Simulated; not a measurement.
# GaNH (quartet): PBE, r2SCAN, PBE0, B3LYP, r2SCANh, wB97X-V over vertical spin and charge gaps and displaced geometries, cc-pVDZ, part 2 of 3

Gaussian basis; cc-pVDZ, all electrons in the functionals. The steps go on from the part before.

### 15 r2SCAN, displaced geometry v2

Input file in.yaml:

```yaml
crystal:
  periodic: [false, false, false]
  atoms:
    - {symbol: N, position_ang: [0.136710, 0.087300, 1.652320]}
    - {symbol: Ga, position_ang: [-0.028164, -0.037414, -0.316787]}
    - {symbol: H, position_ang: [0.048456, 1.374950, -1.047888]}
basis:
  gaussian: {orbitals: cc-pVDZ}
magnetization: {spin_polarized: true, initial_magnetization: 3}
hamiltonian: {xc: {name: r2SCAN}}
output: {forces: true}
```

The run is started by

```
$ dft run in.yaml --threads 1 --pin off --events-out ev --progress --plain --max-ram 2393MiB
```

Log:

```text
Functional definition: r2SCAN
  name "r2SCAN"
  cite "Furness, Kaplan, Ning, Perdew & Sun, J. Phys. Chem. Lett. 11, 8208 (2020) doi:10.1021/acs.jpclett.0c02405"
  cite "Furness, Kaplan, Ning, Perdew & Sun, J. Phys. Chem. Lett. 11, 9248 (2020) doi:10.1021/acs.jpclett.0c03077"
  parent r2scan
  parameter k0 = 0.174
  parameter k1 = 0.065
  parameter a1 = 4.9479
  exchange = r2scan_x(k0 = k0, k1 = k1, a1 = a1)
  correlation = r2scan_c
502 factors; integrals over basis functions are off by at most 8.5e-4 eV
mean field evaluation 1: about -53876.0213 eV, gradient 1.7e1 eV
mean field evaluation 2: about -53868.4395 eV, gradient 3.7e1 eV
mean field evaluation 4: about -53877.5925 eV, gradient 1.8e0 eV
mean field evaluation 8: about -53877.6163 eV, gradient 2.8e-2 eV
mean field evaluation 16: about -53877.6163 eV, gradient 1.6e-5 eV
mean field -53877.61631340 eV, -1979.9658799575 hartree, gradient 1.6e-5 eV, S^2 3.764994; 1 other end points of the search recorded, 0 dependent functions left out
the calculation of the forces begins
reference -53877.61632601 eV, -1979.9658804207 hartree; 21, 18 occupied and 25, 28 virtual orbitals, 502 factors
Total energy: -53877.61632601 eV, -1979.9658804207 hartree
Atom 0 at     0.136710     0.087300     1.652320 Å, force     0.032765     0.081113     0.322849 eV/Å
Atom 1 at    -0.028164    -0.037414    -0.316787 Å, force    -0.055689    -0.382464    -0.251436 eV/Å
Atom 2 at     0.048456     1.374950    -1.047888 Å, force     0.022924     0.301352    -0.071412 eV/Å
Dipole moment:    -0.026199    -0.089349    -0.228383 e Å
```

It took 3 s on 1 thread of Arm Neoverse V2, shared host.

From the report: ⟨S²⟩ of the determinant 3.765 (pure quartet: 3.75).

From charge 0, quartet: +0.007 eV.

### 16 PBE0, charge 0, quartet

Input file in.yaml:

```yaml
crystal:
  periodic: [false, false, false]
  atoms:
    - {symbol: N, position_ang: [0.000000, 0.093904, 1.661900]}
    - {symbol: Ga, position_ang: [0.000000, -0.039184, -0.318801]}
    - {symbol: H, position_ang: [0.000000, 1.405604, -1.041722]}
basis:
  gaussian: {orbitals: cc-pVDZ}
magnetization: {spin_polarized: true, initial_magnetization: 3}
hamiltonian: {xc: {name: PBE0}}
output: {orbitals: {seedname: orbitals}}
```

Same command.

Log, shortened:

```text
Functional definition: PBE0
  name "PBE0"
  cite "Adamo & Barone, J. Chem. Phys. 110, 6158 (1999) doi:10.1063/1.478522"
  cite "Perdew, Burke & Ernzerhof, Phys. Rev. Lett. 77, 3865 (1996) doi:10.1103/PhysRevLett.77.3865"
  parent pbe
[...]
502 factors; integrals over basis functions are off by at most 8.7e-4 eV
[...]
mean field -53870.10317233 eV, -1979.6897771156 hartree, gradient 5.1e-5 eV, S^2 3.761691; 1 other end points of the search recorded, 0 dependent functions left out
reference -53870.10319688 eV, -1979.6897780180 hartree; 21, 18 occupied and 25, 28 virtual orbitals, 502 factors
Total energy: -53870.10319688 eV, -1979.6897780180 hartree
```

It took 1.6 s on 1 thread of Arm Neoverse V2, shared host.

From the report: ⟨S²⟩ of the determinant 3.762 (pure quartet: 3.75).

### 17 PBE0, charge 0, doublet

Edit in.yaml of step 16 so:

```diff
@@ -8,3 +8,3 @@
   gaussian: {orbitals: cc-pVDZ}
-magnetization: {spin_polarized: true, initial_magnetization: 3}
+magnetization: {spin_polarized: true, initial_magnetization: 1}
 hamiltonian: {xc: {name: PBE0}}
```

The command is unchanged.

Log, shortened:

```text
Functional definition: PBE0
  name "PBE0"
  cite "Adamo & Barone, J. Chem. Phys. 110, 6158 (1999) doi:10.1063/1.478522"
  cite "Perdew, Burke & Ernzerhof, Phys. Rev. Lett. 77, 3865 (1996) doi:10.1103/PhysRevLett.77.3865"
  parent pbe
[...]
502 factors; integrals over basis functions are off by at most 8.7e-4 eV
[...]
mean field -53870.23185107 eV, -1979.6945059722 hartree, gradient 8.7e-6 eV, S^2 1.535833; 10 other end points of the search recorded, 0 dependent functions left out
reference -53870.23187555 eV, -1979.6945068718 hartree; 20, 19 occupied and 26, 27 virtual orbitals, 502 factors
Total energy: -53870.23187555 eV, -1979.6945068718 hartree
```

Run time: 8 s. Hardware: 1 thread of Arm Neoverse V2, shared host.

From the report: ⟨S²⟩ of the determinant 1.536 (pure doublet: 0.75). The determinant of PBE0 (⟨S²⟩ 1.54) is far from a pure spin state, so its energy mixes those of several spin states; that is harmless only where they are near-degenerate.

From charge 0, quartet: -0.129 eV.

### 18 PBE0, charge 0, sextet

Edit in.yaml of step 17 so:

```diff
@@ -8,3 +8,3 @@
   gaussian: {orbitals: cc-pVDZ}
-magnetization: {spin_polarized: true, initial_magnetization: 1}
+magnetization: {spin_polarized: true, initial_magnetization: 5}
 hamiltonian: {xc: {name: PBE0}}
```

The command is unchanged.

Log, shortened:

```text
Functional definition: PBE0
  name "PBE0"
  cite "Adamo & Barone, J. Chem. Phys. 110, 6158 (1999) doi:10.1063/1.478522"
  cite "Perdew, Burke & Ernzerhof, Phys. Rev. Lett. 77, 3865 (1996) doi:10.1103/PhysRevLett.77.3865"
  parent pbe
[...]
502 factors; integrals over basis functions are off by at most 8.7e-4 eV
[...]
mean field -53866.32185484 eV, -1979.5508162612 hartree, gradient 2.0e-5 eV, S^2 8.761404; 0 other end points of the search recorded, 0 dependent functions left out
reference -53866.32188173 eV, -1979.5508172493 hartree; 22, 17 occupied and 24, 29 virtual orbitals, 502 factors
Total energy: -53866.32188173 eV, -1979.5508172493 hartree
```

It took 1.5 s on 1 thread of Arm Neoverse V2, shared host.

From the report: ⟨S²⟩ of the determinant 8.761 (pure sextet: 8.75).

From charge 0, quartet: +3.781 eV.

### 19 PBE0, charge 1, triplet

Edit in.yaml of step 18 so:

```diff
@@ -8,3 +8,4 @@
   gaussian: {orbitals: cc-pVDZ}
-magnetization: {spin_polarized: true, initial_magnetization: 5}
+total_charge: 1
+magnetization: {spin_polarized: true, initial_magnetization: 2}
 hamiltonian: {xc: {name: PBE0}}
```

Launched as before.

Log, shortened:

```text
Functional definition: PBE0
  name "PBE0"
  cite "Adamo & Barone, J. Chem. Phys. 110, 6158 (1999) doi:10.1063/1.478522"
  cite "Perdew, Burke & Ernzerhof, Phys. Rev. Lett. 77, 3865 (1996) doi:10.1103/PhysRevLett.77.3865"
  parent pbe
[...]
502 factors; integrals over basis functions are off by at most 8.7e-4 eV
[...]
mean field -53861.87023319 eV, -1979.3872221830 hartree, gradient 4.5e-5 eV, S^2 2.200224; 2 other end points of the search recorded, 0 dependent functions left out
reference -53861.87025724 eV, -1979.3872230665 hartree; 20, 18 occupied and 26, 28 virtual orbitals, 502 factors
Total energy: -53861.87025724 eV, -1979.3872230665 hartree
```

Wall time 1.8 s (1 thread of Arm Neoverse V2, shared host).

From the report: ⟨S²⟩ of the determinant 2.200 (pure triplet: 2.00).

From charge 0, quartet: +8.233 eV.

### 20 PBE0, charge 1, quintet

Edit in.yaml of step 19 so:

```diff
@@ -9,3 +9,3 @@
 total_charge: 1
-magnetization: {spin_polarized: true, initial_magnetization: 2}
+magnetization: {spin_polarized: true, initial_magnetization: 4}
 hamiltonian: {xc: {name: PBE0}}
```

Same command.

Log, shortened:

```text
Functional definition: PBE0
  name "PBE0"
  cite "Adamo & Barone, J. Chem. Phys. 110, 6158 (1999) doi:10.1063/1.478522"
  cite "Perdew, Burke & Ernzerhof, Phys. Rev. Lett. 77, 3865 (1996) doi:10.1103/PhysRevLett.77.3865"
  parent pbe
[...]
502 factors; integrals over basis functions are off by at most 8.7e-4 eV
[...]
mean field -53860.40500567 eV, -1979.3333760648 hartree, gradient 8.8e-5 eV, S^2 6.015663; 0 other end points of the search recorded, 0 dependent functions left out
reference -53860.40503040 eV, -1979.3333769735 hartree; 21, 17 occupied and 25, 29 virtual orbitals, 502 factors
Total energy: -53860.40503040 eV, -1979.3333769735 hartree
```

Run time: 1.4 s. Hardware: 1 thread of Arm Neoverse V2, shared host.

From the report: ⟨S²⟩ of the determinant 6.016 (pure quintet: 6.00).

From charge 0, quartet: +9.698 eV.

### 21 PBE0, displaced geometry v1

Input file in.yaml:

```yaml
crystal:
  periodic: [false, false, false]
  atoms:
    - {symbol: N, position_ang: [0.000125, 0.106673, 1.671717]}
    - {symbol: Ga, position_ang: [-0.000708, -0.042558, -0.320137]}
    - {symbol: H, position_ang: [0.047256, 1.461540, -1.085672]}
basis:
  gaussian: {orbitals: cc-pVDZ}
magnetization: {spin_polarized: true, initial_magnetization: 3}
hamiltonian: {xc: {name: PBE0}}
output: {orbitals: {seedname: orbitals}}
```

Same command.

Log, shortened:

```text
Functional definition: PBE0
  name "PBE0"
  cite "Adamo & Barone, J. Chem. Phys. 110, 6158 (1999) doi:10.1063/1.478522"
  cite "Perdew, Burke & Ernzerhof, Phys. Rev. Lett. 77, 3865 (1996) doi:10.1103/PhysRevLett.77.3865"
  parent pbe
[...]
502 factors; integrals over basis functions are off by at most 9.6e-4 eV
[...]
mean field -53870.08384364 eV, -1979.6890667995 hartree, gradient 4.8e-5 eV, S^2 3.762865; 1 other end points of the search recorded, 0 dependent functions left out
reference -53870.08386796 eV, -1979.6890676932 hartree; 21, 18 occupied and 25, 28 virtual orbitals, 502 factors
Total energy: -53870.08386796 eV, -1979.6890676932 hartree
```

It took 1.7 s on 1 thread of Arm Neoverse V2, shared host.

From the report: ⟨S²⟩ of the determinant 3.763 (pure quartet: 3.75).

From charge 0, quartet: +0.019 eV.

Orbitals, density, ELF and potential are computed afterwards from the orbital file.

Frontier orbitals at PBE0/cc-pVDZ (alpha spin), with the share of their density that lies nearest to each atom:

```csv
orbital,energy (eV),lies on
HOMO,-5.95,Ga2 60 %; H3 23 %; N1 17 %
LUMO,-1.76,Ga2 74 %; H3 15 %; N1 11 %
```

ELF in a plane through or near 3 of the atoms.

Values, 10 rows by 14 columns:
```
0.00 0.00 0.00 0.00 0.00 0.00 0.00 0.00 0.00 0.00 0.00 0.00 0.00 0.00
0.00 0.00 0.00 0.00 0.02 0.03 0.01 0.00 0.00 0.00 0.00 0.00 0.00 0.00
0.00 0.00 0.01 0.40 0.73 0.69 0.17 0.00 0.05 0.25 0.32 0.14 0.00 0.00
0.00 0.00 0.32 0.99 1.00 1.00 0.62 0.05 0.38 0.80 0.89 0.73 0.11 0.00
0.00 0.01 0.71 1.00 1.00 1.00 0.49 0.19 0.71 0.22 0.79 0.86 0.23 0.00
0.00 0.00 0.47 0.98 0.99 0.72 0.26 0.29 0.60 0.79 0.78 0.69 0.13 0.00
0.00 0.00 0.02 0.25 0.47 0.26 0.63 0.64 0.26 0.42 0.33 0.16 0.01 0.00
0.00 0.00 0.00 0.05 0.35 0.44 0.22 0.24 0.45 0.19 0.03 0.01 0.00 0.00
0.00 0.00 0.00 0.03 0.43 0.88 0.91 0.92 0.84 0.32 0.03 0.00 0.00 0.00
0.00 0.00 0.00 0.00 0.08 0.50 0.79 0.80 0.51 0.12 0.01 0.00 0.00 0.00
```
The map spans 8.4 Å across and 6.5 Å up, centred on the molecule. Atoms in the plane (x, y in Å): N1 (1.6, 0.3), Ga2 (-0.1, -0.7), H3 (-1.5, 0.4).

On the surface of density 0.002 e/bohr³ the electrostatic potential runs from -1.16 V near N1 to 2.38 V near Ga2.

The spin density lies nearest to N1 71 %; Ga2 23 %; H3 6 %.

### 22 PBE0, displaced geometry v2

Input file in.yaml:

```yaml
crystal:
  periodic: [false, false, false]
  atoms:
    - {symbol: N, position_ang: [0.136710, 0.087300, 1.652320]}
    - {symbol: Ga, position_ang: [-0.028164, -0.037414, -0.316787]}
    - {symbol: H, position_ang: [0.048456, 1.374950, -1.047888]}
basis:
  gaussian: {orbitals: cc-pVDZ}
magnetization: {spin_polarized: true, initial_magnetization: 3}
hamiltonian: {xc: {name: PBE0}}
output: {forces: true, orbitals: {seedname: orbitals}}
```

Launched as before.

Log:

```text
Functional definition: PBE0
  name "PBE0"
  cite "Adamo & Barone, J. Chem. Phys. 110, 6158 (1999) doi:10.1063/1.478522"
  cite "Perdew, Burke & Ernzerhof, Phys. Rev. Lett. 77, 3865 (1996) doi:10.1103/PhysRevLett.77.3865"
  parent pbe
  parameter a = 0.25
  parameter kappa = 0.804
  parameter beta = 0.06672455060314922
  exchange = (1 - a)*pbe_x(kappa = kappa, mu = beta*pi^2/3) + a*exact_x
  correlation = pbe_c(beta = beta)
502 factors; integrals over basis functions are off by at most 8.5e-4 eV
mean field evaluation 1: about -53868.8662 eV, gradient 1.4e1 eV
mean field evaluation 2: about -53867.3051 eV, gradient 2.1e1 eV
mean field evaluation 4: about -53870.0764 eV, gradient 6.0e-1 eV
mean field evaluation 8: about -53870.0963 eV, gradient 6.8e-2 eV
mean field evaluation 16: about -53870.0966 eV, gradient 6.4e-4 eV
mean field -53870.09657174 eV, -1979.6895345486 hartree, gradient 4.9e-5 eV, S^2 3.761246; 1 other end points of the search recorded, 0 dependent functions left out
the calculation of the forces begins
reference -53870.09659640 eV, -1979.6895354547 hartree; 21, 18 occupied and 25, 28 virtual orbitals, 502 factors
Total energy: -53870.09659640 eV, -1979.6895354547 hartree
Atom 0 at     0.136710     0.087300     1.652320 Å, force     0.025579     0.046157     0.272915 eV/Å
Atom 1 at    -0.028164    -0.037414    -0.316787 Å, force    -0.046002    -0.364913    -0.148168 eV/Å
Atom 2 at     0.048456     1.374950    -1.047888 Å, force     0.020422     0.318756    -0.124747 eV/Å
Dipole moment:    -0.028356    -0.091505    -0.253514 e Å
```

It took 1.9 s on 1 thread of Arm Neoverse V2, shared host.

From the report: ⟨S²⟩ of the determinant 3.761 (pure quartet: 3.75).

From charge 0, quartet: +0.007 eV.

### 23 B3LYP, charge 0, quartet

Input file in.yaml:

```yaml
crystal:
  periodic: [false, false, false]
  atoms:
    - {symbol: N, position_ang: [0.000000, 0.093904, 1.661900]}
    - {symbol: Ga, position_ang: [0.000000, -0.039184, -0.318801]}
    - {symbol: H, position_ang: [0.000000, 1.405604, -1.041722]}
basis:
  gaussian: {orbitals: cc-pVDZ}
magnetization: {spin_polarized: true, initial_magnetization: 3}
hamiltonian: {xc: {name: B3LYP}}
```

Same command.

Log, shortened:

```text
Functional definition: B3LYP
  name "B3LYP"
  cite "Stephens, Devlin, Chabalowski & Frisch, J. Phys. Chem. 98, 11623 (1994) doi:10.1021/j100096a001"
  cite "Becke, Phys. Rev. A 38, 3098 (1988) doi:10.1103/PhysRevA.38.3098"
  cite "Lee, Yang & Parr, Phys. Rev. B 37, 785 (1988) doi:10.1103/PhysRevB.37.785"
  cite "Vosko, Wilk & Nusair, Can. J. Phys. 58, 1200 (1980) doi:10.1139/p80-159"
[...]
502 factors; integrals over basis functions are off by at most 8.7e-4 eV
[...]
mean field -53880.13221181 eV, -1980.0583375188 hartree, gradient 1.3e-5 eV, S^2 3.761147; 1 other end points of the search recorded, 0 dependent functions left out
reference -53880.13239965 eV, -1980.0583444215 hartree; 21, 18 occupied and 25, 28 virtual orbitals, 502 factors
Total energy: -53880.13239965 eV, -1980.0583444215 hartree
```

It took 1.6 s on 1 thread of Arm Neoverse V2, shared host.

From the report: ⟨S²⟩ of the determinant 3.761 (pure quartet: 3.75).

### 24 B3LYP, charge 0, doublet

Edit in.yaml of step 23 so:

```diff
@@ -8,3 +8,3 @@
   gaussian: {orbitals: cc-pVDZ}
-magnetization: {spin_polarized: true, initial_magnetization: 3}
+magnetization: {spin_polarized: true, initial_magnetization: 1}
 hamiltonian: {xc: {name: B3LYP}}
```

The command is unchanged.

Log, shortened:

```text
Functional definition: B3LYP
  name "B3LYP"
  cite "Stephens, Devlin, Chabalowski & Frisch, J. Phys. Chem. 98, 11623 (1994) doi:10.1021/j100096a001"
  cite "Becke, Phys. Rev. A 38, 3098 (1988) doi:10.1103/PhysRevA.38.3098"
  cite "Lee, Yang & Parr, Phys. Rev. B 37, 785 (1988) doi:10.1103/PhysRevB.37.785"
  cite "Vosko, Wilk & Nusair, Can. J. Phys. 58, 1200 (1980) doi:10.1139/p80-159"
[...]
502 factors; integrals over basis functions are off by at most 8.7e-4 eV
[...]
mean field -53880.29633309 eV, -1980.0643688644 hartree, gradient 1.6e-5 eV, S^2 1.465068; 10 other end points of the search recorded, 0 dependent functions left out
reference -53880.29652349 eV, -1980.0643758614 hartree; 20, 19 occupied and 26, 27 virtual orbitals, 502 factors
Total energy: -53880.29652349 eV, -1980.0643758614 hartree
```

Run time: 8.5 s. Hardware: 1 thread of Arm Neoverse V2, shared host.

From the report: ⟨S²⟩ of the determinant 1.465 (pure doublet: 0.75). The determinant of B3LYP (⟨S²⟩ 1.47) is far from a pure spin state, so its energy mixes those of several spin states; that is harmless only where they are near-degenerate.

From charge 0, quartet: -0.164 eV.

### 25 B3LYP, charge 0, sextet

Edit in.yaml of step 24 so:

```diff
@@ -8,3 +8,3 @@
   gaussian: {orbitals: cc-pVDZ}
-magnetization: {spin_polarized: true, initial_magnetization: 1}
+magnetization: {spin_polarized: true, initial_magnetization: 5}
 hamiltonian: {xc: {name: B3LYP}}
```

The command is unchanged.

Log, shortened:

```text
Functional definition: B3LYP
  name "B3LYP"
  cite "Stephens, Devlin, Chabalowski & Frisch, J. Phys. Chem. 98, 11623 (1994) doi:10.1021/j100096a001"
  cite "Becke, Phys. Rev. A 38, 3098 (1988) doi:10.1103/PhysRevA.38.3098"
  cite "Lee, Yang & Parr, Phys. Rev. B 37, 785 (1988) doi:10.1103/PhysRevB.37.785"
  cite "Vosko, Wilk & Nusair, Can. J. Phys. 58, 1200 (1980) doi:10.1139/p80-159"
[...]
502 factors; integrals over basis functions are off by at most 8.7e-4 eV
[...]
mean field -53876.15638901 eV, -1979.9122287256 hartree, gradient 5.2e-5 eV, S^2 8.760784; 0 other end points of the search recorded, 0 dependent functions left out
reference -53876.15658285 eV, -1979.9122358491 hartree; 22, 17 occupied and 24, 29 virtual orbitals, 502 factors
Total energy: -53876.15658285 eV, -1979.9122358491 hartree
```

Run time: 1.3 s. Hardware: 1 thread of Arm Neoverse V2, shared host.

From the report: ⟨S²⟩ of the determinant 8.761 (pure sextet: 8.75).

From charge 0, quartet: +3.976 eV.

(Part 2 of 3 ends here.)
